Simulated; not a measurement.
**C₂HF₅: up Jacob's ladder to CCSD(T)**

Aim: compute C₂HF₅ with functionals from several rungs and with coupled cluster. The yardstick is the atomisation energy at the CCSD(T) limit.

The runs use an electronic-structure code, Gaussian basis; functionals in def2-TZVPP, the program's frozen cores in correlated methods.

The runs, in order: LDA (SPW92), PBE-D4, revPBE-D4, BLYP-D4, r2SCAN-D4, B97M-V, PBE0-D4, B3LYP-D4, r2SCANh-D4, r2SCAN0-D4, HSE06-D4, BHLYP-D4, CAM-B3LYP-D4, LC-ωPBE, ωB97X-V, ωB97M-V, B2PLYP, PBE-QIDH; CCSD(T)/def2-SVP; CCSD(T)/def2-TZVPP; MP2/def2-QZVPP; extrapolation to the limit; RPA on PBE.

### Step 1. Structure used throughout

The geometry comes from an earlier relaxation with PBE0-D4 in a triple-zeta def2 set; it is a stationary point, not always the lowest conformer.

SMILES `FC(F)C(F)(F)F`, 8 atoms, charge 0, spin multiplicity 1.

Atoms are counted from 1 here; the program's logs count them from 0.

Bond lengths: F1–C2 1.342 Å, C2–F3 1.342 Å, C2–C4 1.535 Å, C2–H8 1.095 Å, C4–F5 1.331 Å, C4–F6 1.325 Å, C4–F7 1.331 Å. Angles: F1–C2–F3 109.0°, F1–C2–C4 109.0°, F1–C2–H8 109.7°, F3–C2–C4 109.0°, F3–C2–H8 109.7°, C4–C2–H8 110.5°, C2–C4–F5 109.6°, C2–C4–F6 111.5°, C2–C4–F7 109.6°, F5–C4–F6 108.8°, F5–C4–F7 108.5°, F6–C4–F7 108.8°.

### Step 2. LDA

This LDA is Slater exchange with PW92 correlation.

Input file in.yaml:

```yaml
crystal:
  periodic: [false, false, false]
  atoms:
    - {symbol: F, position_ang: [1.120468, -0.561289, 1.227272]}
    - {symbol: C, position_ang: [0.203354, -0.717701, 0.260092]}
    - {symbol: F, position_ang: [-0.898943, -1.271178, 0.788872]}
    - {symbol: C, position_ang: [-0.156299, 0.659449, -0.313402]}
    - {symbol: F, position_ang: [0.929995, 1.220528, -0.839866]}
    - {symbol: F, position_ang: [-0.642720, 1.462795, 0.621088]}
    - {symbol: F, position_ang: [-1.066014, 0.518017, -1.274893]}
    - {symbol: H, position_ang: [0.602258, -1.367621, -0.525061]}
basis:
  gaussian: {orbitals: def2-TZVPP}
hamiltonian: {xc: lda}
output: {orbitals: {seedname: orbitals}}
```

Run with:

```console
dft run in.yaml --threads 4 --pin off --events-out ev --progress --plain --max-ram 10444MiB
```

Further steps of the session: PBE-D4 (GGA); revPBE-D4 (GGA); BLYP-D4 (GGA); r2SCAN-D4 (meta-GGA); B97M-V (meta-GGA); B3LYP-D4 (hybrid); r2SCANh-D4 (hybrid); r2SCAN0-D4 (hybrid); HSE06-D4 (hybrid); BHLYP-D4 (hybrid); CAM-B3LYP-D4 (range-separated); LC-ωPBE (range-separated); ωB97X-V (range-separated); ωB97M-V (range-separated); B2PLYP (double hybrid); PBE-QIDH (double hybrid); CCSD(T) in def2-SVP; CCSD(T) in def2-TZVPP; MP2 in def2-QZVPP; RPA on PBE orbitals.

Before running them: what should the planned runs give, taken together? Wanted: atomisation energy, CCSD(T)/CBS; farthest beyond LDA; mean size of error, GGA; mean size of error, meta-GGA; mean size of error, hybrid; mean size of error, range-separated; mean size of error, double hybrid; gap, smallest and largest; T1 diagnostic.

As calculated:

```
                               quantity                                      value
        atomisation energy, CCSD(T)/CBS                              3231.6 kJ/mol
 functionals within 16.2 kJ/mol (0.5 %)                         B97M-V, r2SCANh-D4
                    farthest beyond LDA                   BHLYP-D4 (-216.4 kJ/mol)
                mean size of error, GGA                                73.1 kJ/mol
           mean size of error, meta-GGA                                17.2 kJ/mol
             mean size of error, hybrid                                67.0 kJ/mol
    mean size of error, range-separated                                29.0 kJ/mol
      mean size of error, double hybrid                                28.2 kJ/mol
              gap, smallest and largest  9.01 eV (LDA (SPW92)), 16.96 eV (LC-ωPBE)
                          T1 diagnostic                                     0.0119
triples share of the correlation energy                                      3.1 %
```

**Reading.** The LDA atomisation energy is off by 757.4 kJ/mol (23 %): it overbinds. PBE-D4 misses by +173.0 kJ/mol. Double hybrids carry the basis error of their MP2 part in triple zeta, and no dispersion term here, so their miss is partly the set-up's. Taken by rung, meta-GGA functionals do best (17.2 kJ/mol on average) and GGA ones worst beyond LDA (73.1 kJ/mol). Misses under about 16.2 kJ/mol are within the doubt on the reference itself, which lacks core-valence correlation, relativity and higher excitations. Hartree-Fock recovers 67 % of the binding; the rest is correlation. CCSD(T) in def2-SVP is off by -154.0 kJ/mol, worse than the median functional, from the basis alone. The gap grows from 9.0 to 17.0 eV across the functionals, mostly with the share of exact exchange. Against the measured enthalpy of formation, CCSD(T)/CBS is off by -14.0 kJ/mol and PBE-D4 by -187.0 kJ/mol. Left out at every level are anharmonicity, which would lower the calculated values a little, and the spin-orbit lowering of the F, C atoms, which would raise them a little; core-valence correlation, missing in the reference, would lower it.

**Sources of the measured values.**

From CRC Handbook of Chemistry and Physics, for the gas of C2HF5 at 298.15 K: enthalpy of formation -1100.4 kJ/mol.

Cost: 23 of the runs behind this (inputs of 8 atoms) took 0.95 s to 4.1 min of wall time each (median 4 s), on 4 threads of Arm Neoverse V1. Of these: BLYP-D4/def2-TZVPP single point, 1.5 s; PBE-D4/def2-TZVPP single point, 1.9 s; B3LYP-D4/def2-TZVPP single point, 3.6 s; r2SCANh-D4/def2-TZVPP single point, 4 s; CCSD(T)/def2-SVP single point, 9 s; CCSD(T)/def2-TZVPP single point, 4.1 min. The times give a sense of scale, and aren't a controlled comparison. The hosts were shared with other jobs. The program was a development build.
